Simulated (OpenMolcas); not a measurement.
# Pa³⁺ among point charges: CASSCF levels and susceptibility

How does a field of 8 point charges split the states of Pa³⁺, and what χT follows?

The numbers are computed with OpenMolcas 26.06 (state-averaged CASSCF, spin-orbit coupling by RASSI with atomic mean-field integrals), except any that are marked as measured or tabulated.

**1. The atom as given**

```
Species                           : Pa³⁺ (protactinium, Z = 91, 88 electrons)
Basis                             : ANO-RCC-VTZP [9s8p6d4f2g1h], 120 functions
Scalar Hamiltonian                : DKH2, point nucleus
Inactive shells                   : 1s 2s 2p 3s 3p 3d 4s 4p 4d 4f 5s 5p 5d 6s 6p
Active space                      : 2 electrons in 7 orbitals (5f)
Some configurations of this space : 5f2
Orbitals                          : optimised for the highest spin of each parity, averaged over all roots
```

The outer shells:

5f2
```
5f [↑ ][↑ ][  ][  ][  ][  ][  ]
```

The ion sits among 8 point charges of -1.5 e arranged as a square antiprism (D4d), 3.09 Å from the ion, with a polar angle of 63.6° against the regular 57.3°.

The work runs as a chain of OpenMolcas steps in one folder; each step below is one input file. Labels, J, g values, rates, χT and fits are worked out afterwards by a script from the matrices that RASSI stores.

**2. One- and two-electron integrals**

The input, a.inp:

```
&GATEWAY
Coord
1

Pa 0.0 0.0 0.0
Basis=ANO-RCC-VTZP
Group=NoSym
NoMove
AngMom=0.0 0.0 0.0
AMFI
XField
8 Angstrom 0
2.557133 1.059199 1.373778 -1.500000
-1.059199 2.557133 1.373778 -1.500000
-2.557133 -1.059199 1.373778 -1.500000
1.059199 -2.557133 1.373778 -1.500000
2.557133 -1.059199 -1.373778 -1.500000
1.059199 2.557133 -1.373778 -1.500000
-2.557133 1.059199 -1.373778 -1.500000
-1.059199 -2.557133 -1.373778 -1.500000
&SEWARD
```

Command:

```
$ OMP_NUM_THREADS=1 MOLCAS_MEM=2252 MOLCAS_PROJECT=a pymolcas a.inp > a.log
```

What it wrote:

```text
Basis set label: PA.ANO-RCC...9S8P6D4F2G1H.

      Electronic valence basis set:
      ------------------
      Associated Effective Charge  91.000000 au
      Associated Actual Charge     91.000000 au
      Nuclear Model: Point charge

      Shell  nPrim  nBasis  Cartesian Spherical Contaminant
         s      27       9        X
         p      24       8        X
         d      18       6                 X
         f      14       4                 X
         g       6       2                 X
         h       3       1                 X
                  Relativistic Douglas-Kroll-Hess integrals:
                    - DKH order of Hamiltonian: 2
                    - DKH order of Properties : 0
                  Atomic mean-field integrals
```

**3. Reference wave functions, triplets, 21 roots**

The input, a.inp:

```
&RASSCF
FileOrb=start.orb
Symmetry=1
Spin=3
nActEl=2 0 0
Inactive=43
Ras2=7
CIRoot=21 21 1
SDav=21
CIMx=300
Iter=120 100
PrWF=0.3
OrbListing=Nothing
MaxOrb=0
>>> COPY $Project.JobIph JOB001
```

Command:

```
$ OMP_NUM_THREADS=1 MOLCAS_MEM=2252 MOLCAS_PROJECT=a pymolcas a.inp > a.log
```

start.orb holds the contracted functions of the basis, ordered by shell, or the orbitals of the step before.

What it wrote (excerpt; [...] marks lines left out):

```text
[...]
      Number of active orbitals                  7
[...]
      Spin quantum number                      1.0
[...]
      Active orbitals                            7
[...]
      Number of CSFs                            21
      Number of root(s) required                21
[...]
      Convergence after 19 iterations
[...]
      Natural orbitals and occupation numbers for root  1
      sym 1:   0.000560   0.187038   0.812402  -0.000000   0.812402   0.187038   0.000560
      Natural orbitals and occupation numbers for root  2
      sym 1:   0.006557   0.299607   0.693836   0.693836   0.299607   0.006557   0.000000
      Natural orbitals and occupation numbers for root  3
      sym 1:   0.299607   0.006557  -0.000000   0.299607   0.693836   0.693836   0.006557
::    RASSCF root number  1 Total energy: -27182.67051193
::    RASSCF root number  2 Total energy: -27182.66984000
::    RASSCF root number  3 Total energy: -27182.66984000
[...]
::    RASSCF root number 18 Total energy: -27182.64317989
::    RASSCF root number 19 Total energy: -27182.58228956
::    RASSCF root number 20 Total energy: -27182.58228956
::    RASSCF root number 21 Total energy: -27182.56820984
```

**4. Reference wave functions, singlets, 28 roots**

The input, a.inp:

```
&RASSCF
FileOrb=start.orb
Symmetry=1
Spin=1
nActEl=2 0 0
Inactive=43
Ras2=7
CIRoot=28 28 1
SDav=28
CIMx=300
Iter=120 100
PrWF=0.3
OrbListing=Nothing
MaxOrb=0
CIOnly
>>> COPY $Project.JobIph JOB002
```

What it wrote (excerpt; [...] marks lines left out):

```text
[...]
      Number of active orbitals                  7
[...]
      Spin quantum number                      0.0
[...]
      Active orbitals                            7
[...]
      Number of CSFs                            28
      Number of root(s) required                28
[...]
      Natural orbitals and occupation numbers for root  1
      sym 1:   0.043152   0.533321   0.013751   0.819551   0.013751   0.533321   0.043152
      Natural orbitals and occupation numbers for root  2
      sym 1:   0.598496   0.598496   0.000000   0.339189   0.339189   0.062315   0.062315
      Natural orbitals and occupation numbers for root  3
      sym 1:  -0.000000   0.062315   0.339189   0.598496   0.339189   0.598496   0.062315
::    RASSCF root number  1 Total energy: -27182.64647062
::    RASSCF root number  2 Total energy: -27182.64587620
::    RASSCF root number  3 Total energy: -27182.64587620
[...]
::    RASSCF root number 25 Total energy: -27182.57576834
::    RASSCF root number 26 Total energy: -27182.56991846
::    RASSCF root number 27 Total energy: -27182.56991846
::    RASSCF root number 28 Total energy: -27182.46647924
```

CIOnly: the orbitals of an earlier block are kept, and only the CI is solved.

**5. RASSI: spin-orbit coupling between the states**

The input, a.inp:

```
&RASSI
NrOfJobIphs=2 21 28
1 2 3 4 5 6 7 8 9 10 11 12 13 14 15 16 17 18 19 20 21
1 2 3 4 5 6 7 8 9 10 11 12 13 14 15 16 17 18 19 20 21 22 23 24 25 26 27
28
IphNames
JOB001
JOB002
EJob
SpinOrbit
DIPRint=1.0
SOCoupling=1000.0
Subsets=2
Property=9
'ANGMOM' 1 'ANGMOM' 2 'ANGMOM' 3 'MLTPL  1' 1 'MLTPL  1' 2 'MLTPL  1' 3
'AMFI' 1 'AMFI' 2 'AMFI' 3
SOProperty=3
'ANGMOM' 1 'ANGMOM' 2 'ANGMOM' 3
```

Command:

```
$ OMP_NUM_THREADS=1 MOLCAS_MEM=2252 MOLCAS_PROJECT=a pymolcas a.inp > a.log
```

What it wrote:

```text
SPIN-FREE ENERGIES:
  (Shifted by EMIN (a.u.) =     -27182.6705119281)

 SF State       Relative EMIN(au)   Rel lowest level(eV)    D:o, cm**(-1)      L_eff

     1             0.0000000000        0.0000000000              0.0000         4.9
     2             0.0006719260        0.0182840380            147.4707         4.9
     3             0.0006719260        0.0182840380            147.4707         4.9
     4             0.0024234698        0.0659459739            531.8901         4.9
     5             0.0024234707        0.0659459970            531.8903         4.9
     6             0.0048074914        0.1308185054           1055.1224         5.0
     7             0.0048074914        0.1308185054           1055.1224         5.0
     8             0.0082319765        0.2240034909           1806.7100         5.0
     9             0.0082394821        0.2242077292           1808.3573         5.0
    10             0.0140861033        0.3833023975           3091.5423         5.0
    11             0.0140861033        0.3833023975           3091.5423         5.0
    12             0.0237147905        0.6453123233           5204.7949         3.0
    13             0.0237147905        0.6453123233           5204.7949         3.0
    22             0.0240413121        0.6541974291           5276.4581         4.0
    23             0.0246357289        0.6703723354           5406.9175         4.0
    24             0.0246357289        0.6703723354           5406.9175         4.0
    14             0.0246615173        0.6710740723           5412.5774         3.1
    15             0.0246615173        0.6710740723           5412.5774         3.1
    17             0.0259661699        0.7065754779           5698.9156         3.1
    16             0.0259661699        0.7065754779           5698.9156         3.1
    25             0.0260671839        0.7093242081           5721.0856         4.0
    26             0.0260671839        0.7093242081           5721.0856         4.0
    18             0.0273320411        0.7437427278           5998.6896         3.1
    27             0.0285264808        0.7762450866           6260.8389         4.0
    28             0.0285264808        0.7762450866           6260.8389         4.0
    29             0.0317411044        0.8637194530           6966.3672         4.0
    30             0.0320326940        0.8716540077           7030.3637         4.0
    31             0.0694504230        1.8898422864          15242.6060         2.0
    32             0.0694504240        1.8898423135          15242.6062         2.0
    33             0.0738837648        2.0104796602          16215.6120         2.1
    34             0.0756791713        2.0593351610          16609.6582         2.1
    35             0.0756791713        2.0593351610          16609.6582         2.1
    36             0.0757185141        2.0604057333          16618.2930         5.9
    37             0.0764962019        2.0815676962          16788.9757         5.9
    38             0.0764962019        2.0815676962          16788.9757         5.9
    39             0.0789174740        2.1474538678          17320.3835         6.0
    40             0.0789174749        2.1474538920          17320.3837         6.0
    41             0.0829912805        2.2583077895          18214.4807         6.0
    42             0.0829912805        2.2583077895          18214.4807         6.0
    19             0.0882223643        2.4006528299          19362.5709         1.0
Eigenvalues of complex Hamiltonian:
   -----------------------------------
  (Shifted by EMIN (a.u.) =     -27182.6705119281)

 SO State       Relative EMIN(au)   Rel lowest level(eV)    D:o, cm**(-1)     J-value

     1            -0.0251921176        0.0000000000              0.0000         3.9
     2            -0.0244588163        0.0199541451            160.9410         3.8
     3            -0.0244588163        0.0199541450            160.9410         3.8
     4            -0.0225684826        0.0713927442            575.8213         3.5
     5            -0.0225684820        0.0713927605            575.8214         3.5
     6            -0.0194582004        0.1560278346           1258.4494         2.9
     7            -0.0194582004        0.1560278347           1258.4494         2.9
     8            -0.0139659136        0.3054805729           2463.8670         1.6
     9            -0.0139619079        0.3055895726           2464.7461         1.6
    10            -0.0030156686        0.6034519187           4867.1680         4.9
    11            -0.0025169408        0.6170229928           4976.6261         4.8
    12            -0.0025169408        0.6170229929           4976.6261         4.8
    13            -0.0010831815        0.6560375724           5291.2999         4.5
    14            -0.0010831809        0.6560375873           5291.3000         4.5
    15             0.0012936046        0.7207132161           5812.9441         4.1
    16             0.0012936046        0.7207132161           5812.9441         4.1
    17             0.0039198526        0.7921770647           6389.3389         1.1
    18             0.0039198527        0.7921770681           6389.3389         1.1
    19             0.0046737490        0.8126916302           6554.8001         3.3
    20             0.0047017475        0.8134535094           6560.9450         3.3
    21             0.0059032975        0.8461493503           6824.6548         1.9
    22             0.0059032975        0.8461493502           6824.6548         1.9
    23             0.0064445614        0.8608778900           6943.4484         2.1
    24             0.0092197465        0.9363945255           7552.5312         1.8
    25             0.0092197465        0.9363945255           7552.5312         1.8
    26             0.0134314706        1.0510013753           8476.8978         5.0
    27             0.0140120495        1.0667997314           8604.3201         4.9
    28             0.0140120495        1.0667997313           8604.3201         4.9
    29             0.0156973332        1.1126586372           8974.1971         4.6
    30             0.0156973338        1.1126586544           8974.1973         4.6
    31             0.0181465304        1.1793046902           9511.7338         3.8
    32             0.0181465304        1.1793046902           9511.7338         3.8
    33             0.0202748016        1.2372178992           9978.8353         2.0
    34             0.0202748016        1.2372178992           9978.8353         2.0
    35             0.0208714684        1.2534540294          10109.7885         3.1
    36             0.0208714683        1.2534540271          10109.7885         3.1
    37             0.0212067121        1.2625764766          10183.3660         2.7
    38             0.0213184529        1.2656170987          10207.8903         2.8
    39             0.0217320614        1.2768719585          10298.6669         4.1
    40             0.0217320614        1.2768719586          10298.6669         4.1
    41             0.0222042928        1.2897220302          10402.3097         3.1
Weights of the five most important spin-orbit-free states for each spin-orbit state.

 SO State  Total energy (au)           Spin-free states, spin, and weights
 -------------------------------------------------------------------------------------------------------
    1        -0.025192       1 1.0  0.3944    2 1.0  0.2607    3 1.0  0.2607   22 0.0  0.0775   18 1.0  0.0061
    2        -0.024459       3 1.0  0.2093    1 1.0  0.2024    2 1.0  0.1761    4 1.0  0.1634    5 1.0  0.1634
    3        -0.024459       2 1.0  0.2093    1 1.0  0.2024    3 1.0  0.1761    4 1.0  0.1634    5 1.0  0.1634
    4        -0.022568       4 1.0  0.3557    6 1.0  0.2076    7 1.0  0.2076   25 0.0  0.0810    2 1.0  0.0706
    5        -0.022568       5 1.0  0.3557    7 1.0  0.2076    6 1.0  0.2076   26 0.0  0.0810    3 1.0  0.0706
    6        -0.019458       7 1.0  0.2979    9 1.0  0.2608    8 1.0  0.2607   27 0.0  0.0826    5 1.0  0.0427
    7        -0.019458       6 1.0  0.2979    9 1.0  0.2608    8 1.0  0.2607   28 0.0  0.0826    5 1.0  0.0427
    8        -0.013966      11 1.0  0.3182   10 1.0  0.3182    9 1.0  0.2204   30 0.0  0.0937    6 1.0  0.0223
    9        -0.013962      10 1.0  0.3182   11 1.0  0.3182    8 1.0  0.2205   29 0.0  0.0945    7 1.0  0.0211
   10        -0.003016       2 1.0  0.5000    3 1.0  0.5000   17 1.0  0.0000   16 1.0  0.0000   20 1.0  0.0000
   11        -0.002517       1 1.0  0.5000    4 1.0  0.2409    5 1.0  0.2409    3 1.0  0.0125    2 1.0  0.0049
   12        -0.002517       1 1.0  0.5000    4 1.0  0.2409    5 1.0  0.2409    2 1.0  0.0125    3 1.0  0.0049
```

Time for these steps: 30 s (1 thread, shared host).

Spin-free states:

```csv
state,degeneracy,E (cm-1),free-ion L (%)
triplet,1,0,H (93)
triplet,2,147,H (94)
triplet,2,532,H (96)
triplet,2,1055,H (99)
triplet,1,1807,H (100)
triplet,1,1808,H (100)
triplet,2,3092,H (100)
triplet,2,5205,F (99)
singlet,1,5276,G (95)
singlet,2,5407,G (96)
triplet,2,5413,F (96)
triplet,2,5699,F (93)
singlet,2,5721,G (98)
triplet,1,5999,F (92)
singlet,2,6261,G (100)
singlet,1,6966,G (100)
singlet,1,7030,G (100)
singlet,2,15243,D (99)
singlet,1,16216,D (95)
singlet,2,16610,D (97)
singlet,1,16618,I (97)
singlet,2,16789,I (98)
singlet,2,17320,I (99)
singlet,2,18214,I (100)
```

With spin-orbit coupling:

```tsv
E (cm-1)	Degeneracy	2S+1	J	abs mJ (%)	g
0.0	1	3	3.92	0 (100)	
160.9	2	3	3.94	1 (100)	0.00 0.00 1.74
575.8	2	3	3.97	2 (100)	0.00 0.00 3.44
1258	2	3	3.99	3 (100)	0.00 0.00 5.11
2464	1	3	4.00	4 (100)	
2465	1	3	4.00	4 (100)	
4867	1	3	4.89	0 (100)	
4977	2	3	4.90	1 (100)	0.00 0.00 2.03
5291	2	3	4.92	2 (100)	0.00 0.00 4.08
5813	2	3	4.96	3 (100)	0.00 0.00 6.13
6389	2	3	2.04	2 (100)	0.00 0.00 2.73
6555	1	3	4.98	4 (100)	
6561	1	3	4.98	4 (100)	
6825	2	3	2.08	1 (100)	0.00 0.00 1.23
6943	1	3	2.11	0 (100)	
7553	2	3	5.00	5 (100)	0.00 0.00 10.50
8477	1	3	5.01	0 (100)	
8604	2	3	4.99	1 (100)	0.00 0.00 2.15
8974	2	3	4.93	2 (100)	0.00 0.00 4.34
9512	2	3	4.76	3 (100)	0.00 0.00 6.50
9979	2	3	3.37	3 (100)	0.00 0.00 6.51
10110	2	3	3.63	2 (100)	0.00 0.00 3.98
10183	1	3	4.60	4 (100)	
10208	1	3	4.65	4 (100)
```

The table of states holds 24 of 31 computed; the rest, higher up, is left out. Principal g values are given for doublets only; a zero marks a field direction without first-order Zeeman splitting.

Powder χT (cm³ K/mol): 0.03 at 2 K, 0.07 at 5 K, 0.14 at 10 K, 0.27 at 20 K, 0.66 at 50 K, 1.07 at 100 K, 1.25 at 150 K, 1.34 at 200 K, 1.40 at 250 K, 1.44 at 300 K.

Stevens parameters of the J = 4 multiplet, 2465 cm⁻¹ wide (cm⁻¹): B20 = 5.084e+01, B40 = 5.307e-02, B60 = 1.036e-03.

Orbitals of the lowest block (energies include the constant potential of the surroundings):

```csv
shell,space,energy (hartree),mean occupation,⟨r²⟩ (bohr²)
1s,inactive,-4148.2896,2.000,0.000241
2s,inactive,-778.8845,2.000,0.00396
2p,inactive,-655.5845,6.000,0.00350
3s,inactive,-198.1096,2.000,0.0258
3p,inactive,-163.1025,6.000,0.0273
3d,inactive,-129.5641,10.000,0.0230
4s,inactive,-50.8372,2.000,0.120
4p,inactive,-39.1415,6.000,0.138
4d,inactive,-26.3065,10.000,0.152
4f,inactive,-12.8515,14.000,0.153
5s,inactive,-10.7361,2.000,0.528
5p,inactive,-7.0229,6.000,0.660
5d,inactive,-2.6846,10.000,0.938
5f,RAS2,,2.000,2.64
6s,inactive,-0.7885,2.000,2.63
6p,inactive,0.2200,6.000,3.73
```

**6. Results**

| quantity | value |
| --- | --- |
| method | CASSCF |
| spin-free ground state | triplet, 1-fold in its orbital part |
| first state of the same spin within the active space | triplet at 147 cm⁻¹ |
| lowest level | 1-fold |
| next level | 160.9 cm⁻¹ |
| χT at 300 K | 1.44 cm³ K/mol |
| effective moment at 300 K | 3.39 μB |

In words: The spin-free ground state (triplet) comes to 93 % from free-ion H terms and keeps the highest spin of the shell. The singlets rest on orbitals optimised for another spin in at least one step, which raises them against the optimised states. Point charges carry no covalency, so the field is a model and not that of real ligands.

Timing: the OpenMolcas run behind this took 30 s on one thread (processor not recorded).
